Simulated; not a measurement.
# FeI3: from a guess to a relaxed structure

The task: take a trial cell of FeI3 to zero force and stress.

Program: an electronic-structure code. Level of theory: DFT PBE, scalar-relativistic, plane waves, PAW. These are calculated values, not measurements.

## 1. Starting point

The structure is cubic, space group Fm-3m (No. 225). Conventional cell: a = 8.579 Å, b = 8.579 Å, c = 8.579 Å, α = 90.00°, β = 90.00°, γ = 90.00°. Around Fe (site symmetry m-3m) lie 8 I at 3.71 Å. Around I (site symmetry -43m) lie 4 Fe at 3.71 Å and 4 I at 3.71 Å. I (site symmetry m-3m) is surrounded by 8 I at 3.71 Å.

As a file:

```xyz
4
Lattice="0.0000 4.2893 4.2893 4.2893 0.0000 4.2893 4.2893 4.2893 0.0000" Properties=species:S:1:pos:R:3 pbc="T T T"
Fe    0.0000    0.0000    0.0000
I     2.1446    2.1446    2.1446
I     6.4339    6.4339    6.4339
I     4.2893    4.2893    4.2893
```

The cell is invented: species swapped into a database cell of Nb3Os (Fm-3m, No. 225), with I on the Nb sites and Fe on the Os sites. The dimensions are guesses.

## 2. Probe: one point on a coarse mesh

Input file input.yaml:

```yaml
crystal:
  lattice:
    - [0.0, 4.28928024, 4.28928024]
    - [4.28928024, 0.0, 4.28928024]
    - [4.28928024, 4.28928024, 0.0]
  atoms:
    - { symbol: Fe, position: [0.0, 0.0, 0.0], spin: 4.0 }
    - { symbol: I, position: [0.25, 0.25, 0.25] }
    - { symbol: I, position: [0.75, 0.75, 0.75] }
    - { symbol: I, position: [0.5, 0.5, 0.5] }
basis:
  ecutwfc: 420
kpoints:
  mp_grid: { grid: [4, 4, 4] }
hamiltonian:
  xc: pbe
scf:
  occupations: { method: gaussian, width: 0.1 }
  lower_state_search: "off"
output:
  forces: true
  stress: true
  eigenvalues: true
  populations: true
magnetization:
  spin_polarized: true
```

Command:

```
> dft run input.yaml --threads 1 --pin off --max-ram 2048MiB --backend cpu --events-out ev --progress --plain --runs-dir out
```

The program printed (excerpt; [...] marks lines left out):

```text
[...]
SCF converged after 29 iterations
Magnetization: 4.6674 μB (35.8337 up, 31.1663 down)
Absolute magnetization: 4.6695 μB (∫|ρ↑−ρ↓|, with the PAW one-centre terms)
Spin contamination: 0.0585 ħ² per cell (⟨S²⟩ above its minimum at these occupations)
Per-site moments (μB) at R_I (Å): [(3.650238334810036, 1.5322830813636281), (0.2487794085118124, 1.5322830813636281), (0.24877940851181207, 1.5322830813636281), (0.41515917098665284, 1.5322830813636281)]
Free energy (F): -27015.499454 eV
[...]
E sigma→0 (E₀):  -27015.476013 eV
Entropy (-TS):   -0.046882 eV (-11.721 meV/atom)
Fermi energy:    5.046402 eV
[...]
--- Forces (eV/Å), atoms counted from 1 ---
  atom   1  Fe    -0.00000000    -0.00000000    -0.00000000
  atom   2  I     -0.00000000     0.00000000    -0.00000000
  atom   3  I     -0.00000000     0.00000000     0.00000000
  atom   4  I      0.00000000     0.00000000    -0.00000000
[...]
--- Stress (GPa, compression-positive) ---
       -3.743700      -0.000000      -0.000000
       -0.000000      -3.743700       0.000000
        0.000000       0.000000      -3.743700
  P = ⅓ Tr σ = -3.7437 GPa (-37.437 kbar)
--- Band table (eV; the first three rows and the last of 16) ---
[...]
--- Löwdin populations: 4 sites ---
  site symbol       q [e]    m [muB]
     0     Fe     15.1511     3.6647
     1      I     17.2390     0.2740
     2      I     17.2390     0.2740
     3      I     17.1817     0.4537
  spilling = 0.002824 (of n_electrons = 67.000000)
```

Run time: 34 s. Hardware: 1 thread of Arm Neoverse N1, shared host; peak memory 0.52 GiB.

By site:

| atom | moment in the atom's sphere (μB) | Löwdin electrons |
| --- | --- | --- |
| Fe1 | 3.65 | 15.15 |
| I2 | 0.25 | 17.24 |
| I3 | 0.25 | 17.24 |
| I4 | 0.42 | 17.18 |

The Löwdin counts miss 0.19 of the 67 electrons, which the atomic orbitals do not span, so they are no charges.

From the probe: pressure -3.7 GPa, largest force 0.00 eV/Å, gap on this mesh none (metal). The relaxation goes to the converged mesh at once.

[end of part 1 of 4]
